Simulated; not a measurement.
# TiS+ (doublet): relaxing a cheap start

Where does this start of TiS+ (doublet) end when it is relaxed?

Computed with an electronic-structure code, Gaussian basis. Level: UKS PBE0/def2-TZVP.

## (1) The starting structure

2 atoms, charge 1, spin multiplicity 2.

Atoms are counted from 1 here; the program's logs count them from 0.

Bond lengths: Ti1–S2 2.500 Å.

Geometry (Å):

```
Ti    0.00000    0.00000    0.00000
S     0.00000    0.00000    2.50000
```

The start is set by covalent radii. Sticks and bond lists go by distance. 

## (2) Relaxation

Input file in.yaml:

```yaml
crystal:
  periodic: [false, false, false]
  atoms:
    - {symbol: Ti, position_ang: [0.000000, 0.000000, 0.000000]}
    - {symbol: S, position_ang: [0.000000, 0.000000, 2.500000]}
basis:
  gaussian: {orbitals: def2-TZVP}
total_charge: 1
magnetization: {spin_polarized: true, initial_magnetization: 1}
hamiltonian: {xc: pbe0}
relax: {f_tol: 0.004, max_steps: 80}
```

The run is started by

```console
dft run in.yaml --threads 1 --pin off --events-out ev --progress --plain --max-ram 2176MiB
```

The log of the run:

```text
Functional definition: PBE0
  name "PBE0"
  cite "Adamo & Barone, J. Chem. Phys. 110, 6158 (1999) doi:10.1063/1.478522"
  cite "Perdew, Burke & Ernzerhof, Phys. Rev. Lett. 77, 3865 (1996) doi:10.1103/PhysRevLett.77.3865"
  parent pbe
  parameter a = 0.25
  parameter kappa = 0.804
  parameter beta = 0.06672455060314922
  exchange = (1 - a)*pbe_x(kappa = kappa, mu = beta*pi^2/3) + a*exact_x
  correlation = pbe_c(beta = beta)
737 factors; their error is unknown
mean field evaluation 1: about -33914.9889 eV, gradient 4.4e1 eV
mean field evaluation 2: about -33486.0662 eV, gradient 2.6e2 eV
mean field evaluation 4: about -33711.5500 eV, gradient 1.9e2 eV
mean field evaluation 8: about -33931.4321 eV, gradient 1.2e0 eV
mean field evaluation 16: about -33932.3948 eV, gradient 3.3e-1 eV
mean field evaluation 32: about -33904.9857 eV, gradient 5.8e1 eV
mean field evaluation 64: about -33931.2578 eV, gradient 3.0e0 eV
mean field evaluation 96: about -33926.6301 eV, gradient 2.0e1 eV
mean field evaluation 128: about -33932.2167 eV, gradient 2.8e-1 eV
mean field evaluation 160: about -33931.4679 eV, gradient 1.6e-1 eV
mean field evaluation 192: about -33931.1369 eV, gradient 1.8e0 eV
mean field evaluation 224: about -33932.4015 eV, gradient 4.7e-1 eV
mean field evaluation 256: about -33931.8805 eV, gradient 4.0e-1 eV
mean field evaluation 288: about -33930.9095 eV, gradient 5.1e-1 eV
mean field -33932.42055193 eV, -1246.9934550628 hartree, gradient 4.0e-6 eV, S^2 1.728672; 25 other end points of the search recorded, 0 dependent functions left out
the calculation of the forces begins
reference -33932.42058285 eV, -1246.9934561990 hartree; 19, 18 occupied and 63, 64 virtual orbitals, 737 factors
relax step   1: F+E_penalty+E_count = -33932.42055193 eV  Δ(F+E_penalty+E_count) = +0.000e0 eV  max|allowed force component| = 2.969e0 eV/Å  Δτ_max = 0.0000 Å  (1261 SCF iters, accepted)
these checks for a lower state are left out or cut short: starts, cluster_reference, orbital_swaps, neighbouring_geometries, increment
737 factors; their error is unknown
mean field evaluation 320: about -33933.5469 eV, gradient 1.1e-4 eV
mean field -33933.54690120 eV, -1247.0348476349 hartree, gradient 1.6e-5 eV, S^2 0.927217; 1 other end points of the search recorded, 0 dependent functions left out
the calculation of the forces begins
reference -33933.54693062 eV, -1247.0348487160 hartree; 19, 18 occupied and 63, 64 virtual orbitals, 737 factors
relax step   2: F+E_penalty+E_count = -33933.54690120 eV  Δ(F+E_penalty+E_count) = -1.126e0 eV  max|allowed force component| = 1.897e0 eV/Å  Δτ_max = 0.1950 Å  (115 SCF iters, accepted)
these checks for a lower state are left out or cut short: starts, cluster_reference, orbital_swaps, neighbouring_geometries, increment
737 factors; their error is unknown
mean field -33931.62631199 eV, -1246.9642672831 hartree, gradient 1.6e-5 eV, S^2 0.765661; 0 other end points of the search recorded, 0 dependent functions left out
the calculation of the forces begins
reference -33931.62633959 eV, -1246.9642682976 hartree; 19, 18 occupied and 63, 64 virtual orbitals, 737 factors
relax step   3: F+E_penalty+E_count = -33931.62631199 eV  Δ(F+E_penalty+E_count) = +1.921e0 eV  max|allowed force component| = 1.645e1 eV/Å  Δτ_max = 0.1950 Å  (70 SCF iters, rejected (line search))
these checks for a lower state are left out or cut short: starts, cluster_reference, orbital_swaps, neighbouring_geometries, increment
737 factors; their error is unknown
mean field -33933.62419942 eV, -1247.0376882921 hartree, gradient 2.1e-5 eV, S^2 0.853584; 0 other end points of the search recorded, 0 dependent functions left out
the calculation of the forces begins
reference -33933.62422797 eV, -1247.0376893412 hartree; 19, 18 occupied and 63, 64 virtual orbitals, 737 factors
relax step   4: F+E_penalty+E_count = -33933.62419942 eV  Δ(F+E_penalty+E_count) = -7.730e-2 eV  max|allowed force component| = 8.666e-1 eV/Å  Δτ_max = 0.0273 Å  (56 SCF iters, accepted)
these checks for a lower state are left out or cut short: starts, cluster_reference, orbital_swaps, neighbouring_geometries, increment
737 factors; their error is unknown
mean field evaluation 352: about -33933.6375 eV, gradient 1.2e-3 eV
mean field -33933.63749685 eV, -1247.0381769636 hartree, gradient 2.1e-5 eV, S^2 0.817015; 0 other end points of the search recorded, 0 dependent functions left out
the calculation of the forces begins
reference -33933.63752480 eV, -1247.0381779907 hartree; 19, 18 occupied and 63, 64 virtual orbitals, 737 factors
relax step   5: F+E_penalty+E_count = -33933.63749685 eV  Δ(F+E_penalty+E_count) = -1.330e-2 eV  max|allowed force component| = 3.530e-1 eV/Å  Δτ_max = 0.0235 Å  (51 SCF iters, accepted)
these checks for a lower state are left out or cut short: starts, cluster_reference, orbital_swaps, neighbouring_geometries, increment
737 factors; their error is unknown
mean field -33933.63966191 eV, -1247.0382565282 hartree, gradient 1.6e-5 eV, S^2 0.824771; 0 other end points of the search recorded, 0 dependent functions left out
the calculation of the forces begins
reference -33933.63969000 eV, -1247.0382575605 hartree; 19, 18 occupied and 63, 64 virtual orbitals, 737 factors
relax step   6: F+E_penalty+E_count = -33933.63966191 eV  Δ(F+E_penalty+E_count) = -2.165e-3 eV  max|allowed force component| = 2.274e-3 eV/Å  Δτ_max = 0.0062 Å  (50 SCF iters, accepted)
737 factors; their error is unknown
mean field evaluation 384: about -33933.6397 eV, gradient 2.9e-4 eV
mean field -33933.63966191 eV, -1247.0382565282 hartree, gradient 1.6e-5 eV, S^2 0.824771; 6 other end points of the search recorded, 0 dependent functions left out
the calculation of the forces begins
reference -33933.63969000 eV, -1247.0382575605 hartree; 19, 18 occupied and 63, 64 virtual orbitals, 737 factors
Total energy: -33933.63969000 eV, -1247.0382575605 hartree
Atom 0 at    -0.000000    -0.000000     0.239622 Å, force     0.000000    -0.000000    -0.002274 eV/Å
Atom 1 at     0.000000     0.000000     2.260378 Å, force    -0.000000     0.000000     0.002274 eV/Å
Dipole moment:    -0.000000    -0.000000    -1.467512 e Å
```

Run time: 1.7 min. Hardware: 1 thread of Arm Neoverse V1, shared host; peak memory 0.26 GiB.

The steps of the relaxation: (the energy doesn't fall at every step)

```csv
step,energy from step 1 (eV),largest force component (eV/Å)
1,0.0000,2.9693
2,-1.1263,1.8969
3,0.7942,16.4495
4,-1.2036,0.8666
5,-1.2169,0.3530
6,-1.2191,0.0023
```

The bond:

```csv
bond,before (Å),after (Å),change (Å)
Ti1–S2,2.500,2.021,-0.479
```

Mulliken charges at the end point, from the report:

```csv
atom,value (e)
Ti1,1.18
S2,-0.18
```

At the end: Bond lengths: Ti1–S2 2.021 Å.

## (3) Summary of results

| quantity | value |
| --- | --- |
| steps | 6 |
| energy gained | 1.219 eV |
| shift from the start (rms) | 0.240 Å |
| total energy | -33933.6397 eV |
| ⟨S²⟩ | 0.825 |

In words: The bonds of the start are those of the end. Ti1–S2 went from 2.500 to 2.021 Å. No vibrations were run, so this is a stationary point, not a proven minimum, and this spin need not be the ground state's.
